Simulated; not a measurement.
# ThGe: a line through an energy map

One line of a two-coordinate grid on ThGe (Fm-3m, No. 225; 2 atoms in the cell): amplitude of mode 4 (160 cm⁻¹) is varied, at normal strain along x = −2.33 %.

Computed with an electronic-structure code (DFT PBEsol, scalar-relativistic, plane waves, PAW, unless a step's input says otherwise).

### 1 Starting point

Symmetry: Fm-3m, No. 225, cubic system. The conventional cell has a = 6.013 Å, b = 6.013 Å, c = 6.013 Å, α = 90.00°, β = 90.00°, γ = 90.00°. Around Th (site symmetry m-3m) lie 6 Ge at 3.01 Å. Ge (site symmetry m-3m) is surrounded by 6 Th at 3.01 Å.

As a file:

```cif
data_structure
_symmetry_space_group_name_H-M 'Fm-3m'
_symmetry_Int_Tables_number 225
_cell_length_a 6.0131
_cell_length_b 6.0131
_cell_length_c 6.0131
_cell_angle_alpha 90.000
_cell_angle_beta 90.000
_cell_angle_gamma 90.000
_cell_volume 217.42
loop_
_atom_site_label
_atom_site_type_symbol
_atom_site_symmetry_multiplicity
_atom_site_Wyckoff_symbol
_atom_site_fract_x
_atom_site_fract_y
_atom_site_fract_z
_atom_site_occupancy
Th1 Th 4 b 0.50000 0.00000 0.00000 1
Ge1 Ge 4 a 0.00000 0.00000 0.00000 1
```

This cell was relaxed beforehand with the same method: volume 27.18 Å³/atom, gap on the mesh none (metal).

### 2 Plan of the line

The energy is mapped over a normal mode and a strain (zone-centre modes of the cell shown) (x along [1 0 0], y along [0 1 0], z along [0 0 1] of the conventional cell).

The axes are (1) amplitude of mode 4 (160 cm⁻¹), largest displacement in the unstrained cell: 11 values from −0.259 Å; (2) normal strain along x: 7 values from −7.00 %.

Nothing else is relaxed (the pattern is fixed in fractional coordinates). Energies count from the relaxed high-symmetry cell. Points are written as (first, second).

The modes come from a phonon run on the reference cell, made beforehand.

Displacement patterns for an amplitude of 1 (Å):

```csv
atom,x1,y1,z1
Th1,-0.313,0.000,0.000
Ge2,1.000,0.000,0.000
```

### 3 Point (−0.259 Å, −2.33 %)

The input, input.yaml:

```yaml
crystal:
  lattice:
    - [0.0, 3.006562314, 3.006562314]
    - [2.9365094121, 0.0, 3.006562314]
    - [2.9365094121, 3.006562314, 0.0]
  atoms:
    - { symbol: Th, position: [0.4865179153, 0.5134820847, 0.5134820847] }
    - { symbol: Ge, position: [0.0430724484, -0.0430724484, -0.0430724484] }
basis:
  ecutwfc: 420
kpoints:
  mp_grid: { grid: [14, 14, 14] }
hamiltonian:
  xc: pbesol
scf:
  occupations: { method: gaussian, width: 0.15 }
output:
  forces: true
  stress: true
  eigenvalues: true
```

The run is started by

```sh
$ dft run input.yaml --threads 2 --pin off --max-ram 5120MiB --backend cpu --events-out ev --progress --plain --runs-dir out
```

Output, shortened:

```text
Warning: RAYON_NUM_THREADS=2 ignored (pool sized by the plan → 2); use --threads N
[...]
Pseudopotentials: kind: paw
Pseudopotential: Th, paw, valence charge 12, recommended cutoff 420 eV (normal), Th.paw
Pseudopotential: Ge, paw, valence charge 14, recommended cutoff 420 eV (normal), Ge.paw
Functional definition: PBEsol
[...]
Crystal: 2 atoms, lattice volume = 53.089 Å³
Basis set: ecut = 420 eV, 1017 PW (Γ), exchange–correlation on 60×60×60 points (8 copies of the dense FFT grid, shifted against one another)
Bands: 17, of which v1, the nominal top of the filled ones, is band 13 counted from 1 (12 counted from 0)
Symmetry: 8 space group operations
Space group: I4mm (ITA 107), of the structure as read, at distance tolerance 3.8e-5 Å
k-points: 244 of 2744 (time reversal used)
[...]
SCF iter   1: F=—  HF=-17310.661362 eV  |F-HF|=—  |Δ(HF+E_count)|=         —  Δρ=2.43e-3  dr2=2.47e-3  ethr=1.77e-3  ⟨swp⟩=4.0  Hψ=16847  notcnv=0
[...]
SCF iter   6: F=-17310.660454 eV  HF=-17310.660454 eV  |F-HF|=7.25e-9  |Δ(HF+E_count)|=   1.81e-7  Δρ=1.07e-5  dr2=5.93e-8  ethr=3.85e-10  ⟨swp⟩=6.7  Hψ=20176  notcnv=0
[...]
SCF converged after 6 iterations
Free energy (F): -17310.660454 eV
[...]
E sigma→0 (E₀):  -17310.657376 eV
Entropy (-TS):   -0.006156 eV (-3.078 meV/atom)
Fermi energy:    12.688440 eV
[...]
--- Forces (eV/Å), atoms counted from 1 ---
  atom   1  Th    -3.13797553     0.00000000     0.00000000
  atom   2  Ge     3.13800111     0.00000000    -0.00000000
[...]
--- Stress (GPa, compression-positive) ---
       19.453763       0.000000      -0.000000
        0.000000      -0.559828      -0.000000
       -0.000000      -0.000000      -0.559828
  P = ⅓ Tr σ = 6.1114 GPa (61.114 kbar)
--- Band table (eV; the first three rows and the last of 244) ---
  k-point 0: bands = ["-26.7076", "-10.7844", "-10.7142", "-10.7142", "-10.7072", "-10.6774", "-4.4901", "-4.3485", "-4.3485", "3.6200", "12.1713", "12.1713", "12.5022", "13.6401", "13.7882", "13.7882", "14.2117"]
[...]
```

Run time: 8.3 s. Hardware: 2 threads of Arm Neoverse V2, shared host; peak memory 0.53 GiB.

On the map this point reads 481 meV.

### 4 The run at (−0.207 Å, −2.33 %)

input.yaml: that of step 3 with these lines changed.

```diff
@@ -6,4 +6,4 @@
   atoms:
-    - { symbol: Th, position: [0.4865179153, 0.5134820847, 0.5134820847] }
-    - { symbol: Ge, position: [0.0430724484, -0.0430724484, -0.0430724484] }
+    - { symbol: Th, position: [0.4892143322, 0.5107856678, 0.5107856678] }
+    - { symbol: Ge, position: [0.0344579587, -0.0344579587, -0.0344579587] }
 basis:
```

The run is started by

```sh
$ dft run input.yaml --threads 2 --pin off --max-ram 5120MiB --backend cpu --events-out ev --progress --plain --runs-dir out
```

Output, shortened:

```text
[...]
SCF converged after 6 iterations
Free energy (F): -17310.840123 eV
[...]
E sigma→0 (E₀):  -17310.837058 eV
Entropy (-TS):   -0.006130 eV (-3.065 meV/atom)
Fermi energy:    12.667103 eV
[...]
--- Forces (eV/Å), atoms counted from 1 ---
  atom   1  Th    -2.29645959     0.00000000     0.00000000
  atom   2  Ge     2.29648514     0.00000000    -0.00000000
[...]
--- Stress (GPa, compression-positive) ---
       14.565049       0.000000      -0.000000
        0.000000      -0.168358      -0.000000
       -0.000000      -0.000000      -0.168358
  P = ⅓ Tr σ = 4.7428 GPa (47.428 kbar)
--- Band table (eV; the first three rows and the last of 244) ---
  k-point 0: bands = ["-26.7168", "-10.7468", "-10.6963", "-10.6897", "-10.6897", "-10.6657", "-4.4549", "-4.3588", "-4.3588", "3.6022", "12.3204", "12.3204", "12.5846", "13.6341", "13.6892", "13.6892", "14.2090"]
[...]
```

Run time: 7.9 s. Hardware: 2 threads of Arm Neoverse V2, shared host; peak memory 0.53 GiB.

Energy on the map's scale: 302 meV.

### 5 Point (−0.155 Å, −2.33 %)

input.yaml: that of step 4 with these lines changed.

```diff
@@ -6,4 +6,4 @@
   atoms:
-    - { symbol: Th, position: [0.4892143322, 0.5107856678, 0.5107856678] }
-    - { symbol: Ge, position: [0.0344579587, -0.0344579587, -0.0344579587] }
+    - { symbol: Th, position: [0.4919107492, 0.5080892508, 0.5080892508] }
+    - { symbol: Ge, position: [0.025843469, -0.025843469, -0.025843469] }
 basis:
```

The run is started by

```sh
$ dft run input.yaml --threads 2 --pin off --max-ram 5120MiB --backend cpu --events-out ev --progress --plain --runs-dir out
```

Output, shortened:

```text
[...]
SCF converged after 6 iterations
Free energy (F): -17310.968619 eV
[...]
E sigma→0 (E₀):  -17310.965339 eV
Entropy (-TS):   -0.006561 eV (-3.281 meV/atom)
Fermi energy:    12.641414 eV
[...]
--- Forces (eV/Å), atoms counted from 1 ---
  atom   1  Th    -1.59305324     0.00000000     0.00000000
  atom   2  Ge     1.59307887     0.00000000    -0.00000000
[...]
--- Stress (GPa, compression-positive) ---
       10.790902       0.000000      -0.000000
        0.000000       0.176132      -0.000000
       -0.000000      -0.000000       0.176132
  P = ⅓ Tr σ = 3.7144 GPa (37.144 kbar)
--- Band table (eV; the first three rows and the last of 244) ---
  k-point 0: bands = ["-26.7246", "-10.7237", "-10.6917", "-10.6757", "-10.6757", "-10.6604", "-4.4295", "-4.3668", "-4.3668", "3.5882", "12.4548", "12.4548", "12.6579", "13.5933", "13.5933", "13.6306", "14.2061"]
[...]
```

Run time: 8.1 s. Hardware: 2 threads of Arm Neoverse V2, shared host; peak memory 0.53 GiB.

On the map this point reads 173 meV.

### 6 Grid point (−0.104 Å, −2.33 %)

input.yaml: that of step 5 with these lines changed.

```diff
@@ -6,4 +6,4 @@
   atoms:
-    - { symbol: Th, position: [0.4919107492, 0.5080892508, 0.5080892508] }
-    - { symbol: Ge, position: [0.025843469, -0.025843469, -0.025843469] }
+    - { symbol: Th, position: [0.4946071661, 0.5053928339, 0.5053928339] }
+    - { symbol: Ge, position: [0.0172289793, -0.0172289793, -0.0172289793] }
 basis:
@@ -20 +20,5 @@
   eigenvalues: true
+  write_density: true
+  write_potential: true
+  elf: true
+  volumetric_format: npy
```

The run is started by

```sh
$ dft run input.yaml --threads 2 --pin off --max-ram 5120MiB --backend cpu --events-out ev --progress --plain --runs-dir out
```

Output, shortened:

```text
Warning: RAYON_NUM_THREADS=2 ignored (pool sized by the plan → 2); use --threads N
[...]
[... 4 set-up lines as earlier in the session ...]
[...]
Crystal: 2 atoms, lattice volume = 53.089 Å³
Basis set: ecut = 420 eV, 1017 PW (Γ), exchange–correlation on 60×60×60 points (8 copies of the dense FFT grid, shifted against one another)
Bands: 17, of which v1, the nominal top of the filled ones, is band 13 counted from 1 (12 counted from 0)
[... 2 set-up lines as earlier in the session ...]
k-points: 244 of 2744 (time reversal used)
[...]
SCF iter   1: F=—  HF=-17311.055184 eV  |F-HF|=—  |Δ(HF+E_count)|=         —  Δρ=2.10e-3  dr2=1.91e-3  ethr=1.77e-3  ⟨swp⟩=4.0  Hψ=16803  notcnv=0
[...]
SCF iter   6: F=-17311.054282 eV  HF=-17311.054282 eV  |F-HF|=1.43e-9  |Δ(HF+E_count)|=   2.05e-7  Δρ=1.01e-5  dr2=5.36e-8  ethr=3.85e-10  ⟨swp⟩=10.3  Hψ=30941  notcnv=0
[...]
SCF converged after 6 iterations
Free energy (F): -17311.054282 eV
[...]
E sigma→0 (E₀):  -17311.050653 eV
Entropy (-TS):   -0.007257 eV (-3.629 meV/atom)
Fermi energy:    12.609451 eV
[...]
--- Forces (eV/Å), atoms counted from 1 ---
  atom   1  Th    -1.00189444     0.00000000     0.00000000
  atom   2  Ge     1.00191211     0.00000000    -0.00000000
[...]
--- Stress (GPa, compression-positive) ---
        8.085198       0.000000      -0.000000
        0.000000       0.452032      -0.000000
       -0.000000      -0.000000       0.452032
  P = ⅓ Tr σ = 2.9964 GPa (29.964 kbar)
--- Band table (eV; the first three rows and the last of 244) ---
  k-point 0: bands = ["-26.7308", "-10.7113", "-10.6911", "-10.6693", "-10.6693", "-10.6593", "-4.4124", "-4.3726", "-4.3726", "3.5779", "12.5673", "12.5673", "12.7154", "13.5076", "13.5076", "13.6289", "14.2036"]
[...]
```

Wall time 12 s (2 threads of Arm Neoverse V2, shared host); peak memory 0.54 GiB.

The maps below are laid out on this run's own conventional cell (a, b, c = 4.252, 4.252, 5.873 Å).

Density in a lattice plane of the grid's cell (edges 4.25 and 5.87 Å, at 0.000 of the third edge), which holds Th and Ge.

Ten even steps from '0' (0.06 e/Å³) to '9' (50.16 e/Å³):
```
741000000000000014
000000000000000000
000000000000000000
000000000000000000
000000000000000000
000000000000000000
000000000000000000
000000000000000000
000000000000000000
000000000000000000
000000000000000000
000000000000000000
000000000000000000
000000000000000000
000000000000000000
000000000000000000
000000000000000000
000000000000000000
210000000000000001
951000000000000015
```
Columns run along the first of these edges and rows up along the second, over one cell in 18 and 20 even steps from the bottom left corner. Atoms in the plane (fractional): Th at (0.00, 0.51), Ge at (0.00, 0.98).

ELF in the same plane.

Values, 12 rows by 8 columns:
```
0.06 0.29 0.58 0.47 0.21 0.47 0.58 0.29
0.45 0.52 0.63 0.42 0.23 0.42 0.63 0.51
0.37 0.33 0.27 0.24 0.24 0.24 0.27 0.33
0.74 0.60 0.17 0.11 0.21 0.11 0.17 0.60
0.32 0.79 0.52 0.10 0.18 0.10 0.52 0.78
0.03 0.53 0.65 0.12 0.18 0.12 0.65 0.54
0.47 0.80 0.47 0.11 0.21 0.11 0.47 0.81
0.75 0.55 0.14 0.13 0.23 0.13 0.14 0.56
0.32 0.26 0.21 0.21 0.24 0.21 0.21 0.26
0.52 0.59 0.57 0.34 0.21 0.34 0.57 0.59
0.22 0.39 0.60 0.42 0.18 0.42 0.60 0.39
0.02 0.17 0.53 0.46 0.19 0.46 0.53 0.17
```
Columns run along the first of these edges and rows up along the second, over one cell in 8 and 12 even steps from the bottom left corner. Atoms in the plane (fractional): Th at (0.00, 0.51), Ge at (0.00, 0.98).

Both are smooth fields of the valence electrons: close to the nuclei they are not physical.

The highest ELF values outside the cores: 0.66 beside Ge, off the lines to its neighbours, 1.3 Å from Ge.

Energy on the map's scale: 88 meV.

### 7 The run at (−0.052 Å, −2.33 %)

The input, input.yaml:

```yaml
crystal:
  lattice:
    - [0.0, 3.006562314, 3.006562314]
    - [2.9365094121, 0.0, 3.006562314]
    - [2.9365094121, 3.006562314, 0.0]
  atoms:
    - { symbol: Th, position: [0.4973035831, 0.5026964169, 0.5026964169] }
    - { symbol: Ge, position: [0.0086144897, -0.0086144897, -0.0086144897] }
basis:
  ecutwfc: 420
kpoints:
  mp_grid: { grid: [14, 14, 14] }
hamiltonian:
  xc: pbesol
scf:
  occupations: { method: gaussian, width: 0.15 }
output:
  forces: true
  stress: true
  eigenvalues: true
```

The run is started by

```sh
$ dft run input.yaml --threads 2 --pin off --max-ram 5120MiB --backend cpu --events-out ev --progress --plain --runs-dir out
```

Output, shortened:

```text
Warning: RAYON_NUM_THREADS=2 ignored (pool sized by the plan → 2); use --threads N
[...]
[... 4 set-up lines as earlier in the session ...]
[...]
Crystal: 2 atoms, lattice volume = 53.089 Å³
Basis set: ecut = 420 eV, 1017 PW (Γ), exchange–correlation on 60×60×60 points (8 copies of the dense FFT grid, shifted against one another)
Bands: 17, of which v1, the nominal top of the filled ones, is band 13 counted from 1 (12 counted from 0)
[... 2 set-up lines as earlier in the session ...]
k-points: 244 of 2744 (time reversal used)
[...]
SCF iter   1: F=—  HF=-17311.104310 eV  |F-HF|=—  |Δ(HF+E_count)|=         —  Δρ=2.04e-3  dr2=1.96e-3  ethr=1.77e-3  ⟨swp⟩=4.0  Hψ=16778  notcnv=0
[...]
SCF iter   6: F=-17311.103386 eV  HF=-17311.103386 eV  |F-HF|=7.75e-10  |Δ(HF+E_count)|=   1.30e-7  Δρ=9.61e-6  dr2=5.07e-8  ethr=3.85e-10  ⟨swp⟩=5.8  Hψ=18891  notcnv=0
[...]
SCF converged after 6 iterations
Free energy (F): -17311.103386 eV
[...]
E sigma→0 (E₀):  -17311.099632 eV
Entropy (-TS):   -0.007507 eV (-3.754 meV/atom)
Fermi energy:    12.583719 eV
[...]
--- Forces (eV/Å), atoms counted from 1 ---
  atom   1  Th    -0.48495882     0.00000000     0.00000000
  atom   2  Ge     0.48496906     0.00000000    -0.00000000
[...]
--- Stress (GPa, compression-positive) ---
        6.459376       0.000000      -0.000000
        0.000000       0.633142      -0.000000
       -0.000000      -0.000000       0.633142
  P = ⅓ Tr σ = 2.5752 GPa (25.752 kbar)
--- Band table (eV; the first three rows and the last of 244) ---
  k-point 0: bands = ["-26.7348", "-10.7055", "-10.6916", "-10.6667", "-10.6667", "-10.6595", "-4.4027", "-4.3762", "-4.3762", "3.5716", "12.6464", "12.6464", "12.7523", "13.4442", "13.4442", "13.6284", "14.2017"]
[...]
```

Run time: 8.1 s. Hardware: 2 threads of Arm Neoverse V2, shared host; peak memory 0.53 GiB.

That is 38 meV from the zero.

### 8 The run at (0.000 Å, −2.33 %)

input.yaml: that of step 7 with these lines changed.

```diff
@@ -6,4 +6,4 @@
   atoms:
-    - { symbol: Th, position: [0.4973035831, 0.5026964169, 0.5026964169] }
-    - { symbol: Ge, position: [0.0086144897, -0.0086144897, -0.0086144897] }
+    - { symbol: Th, position: [0.5, 0.5, 0.5] }
+    - { symbol: Ge, position: [0.0, 0.0, 0.0] }
 basis:
```

The run is started by

```sh
$ dft run input.yaml --threads 2 --pin off --max-ram 5120MiB --backend cpu --events-out ev --progress --plain --runs-dir out
```

Output, shortened:

```text
[...]
SCF converged after 6 iterations
Free energy (F): -17311.119413 eV
[...]
E sigma→0 (E₀):  -17311.115656 eV
Entropy (-TS):   -0.007514 eV (-3.757 meV/atom)
Fermi energy:    12.574603 eV
[...]
--- Forces (eV/Å), atoms counted from 1 ---
  atom   1  Th     0.00000000     0.00000000     0.00000000
  atom   2  Ge    -0.00000000    -0.00000000     0.00000000
[...]
--- Stress (GPa, compression-positive) ---
        5.919539       0.000000      -0.000000
        0.000000       0.696939      -0.000000
       -0.000000      -0.000000       0.696939
  P = ⅓ Tr σ = 2.4378 GPa (24.378 kbar)
--- Band table (eV; the first three rows and the last of 244) ---
  k-point 0: bands = ["-26.7362", "-10.7036", "-10.6917", "-10.6659", "-10.6659", "-10.6596", "-4.3996", "-4.3775", "-4.3775", "3.5695", "12.6759", "12.6759", "12.7650", "13.4199", "13.4199", "13.6283", "14.2011"]
[...]
```

Run time: 4.5 s. Hardware: 2 threads of Arm Neoverse V2, shared host; peak memory 0.48 GiB.

On the map this point reads 22 meV.

### 9 The line in numbers

```
amplitude of mode 4 (160 cm⁻¹), largest displacement in the unstrained cell (Å)  step  energy (meV)  slope (meV per Å)  pressure (GPa)  largest force on an atom (eV/Å)
                                                                         −0.259     3           481              −4024            6.11                             3.14
                                                                         −0.207     4           302              −2945            4.74                             2.30
                                                                         −0.155     5           173              −2043            3.71                             1.59
                                                                         −0.104     6            88              −1285            3.00                             1.00
                                                                         −0.052     7            38               −622            2.58                             0.48
                                                                          0.000     8            22                  0            2.44                             0.00
                                                                          0.052     –            38                622            2.58                             0.48
                                                                          0.104     –            88               1285            3.00                             1.00
                                                                          0.155     –           173               2043            3.71                             1.59
                                                                          0.207     –           302               2945            4.74                             2.30
                                                                          0.259     –           481               4024            6.11                             3.14
```

Energies count from the relaxed high-symmetry cell. Rows without a step come from runs not printed here or follow by symmetry. Slopes come from the forces (and the stress, where the cell changes), not from differences of energies.

Along the line the energy is lowest at 0.000 Å, 22 meV from the zero. The highest point computed, at −0.259 Å, lies 459 meV above the lowest. This is one cut through a surface in two coordinates; the map's lowest point lies off it. The runs treat Th without spin-orbit coupling.
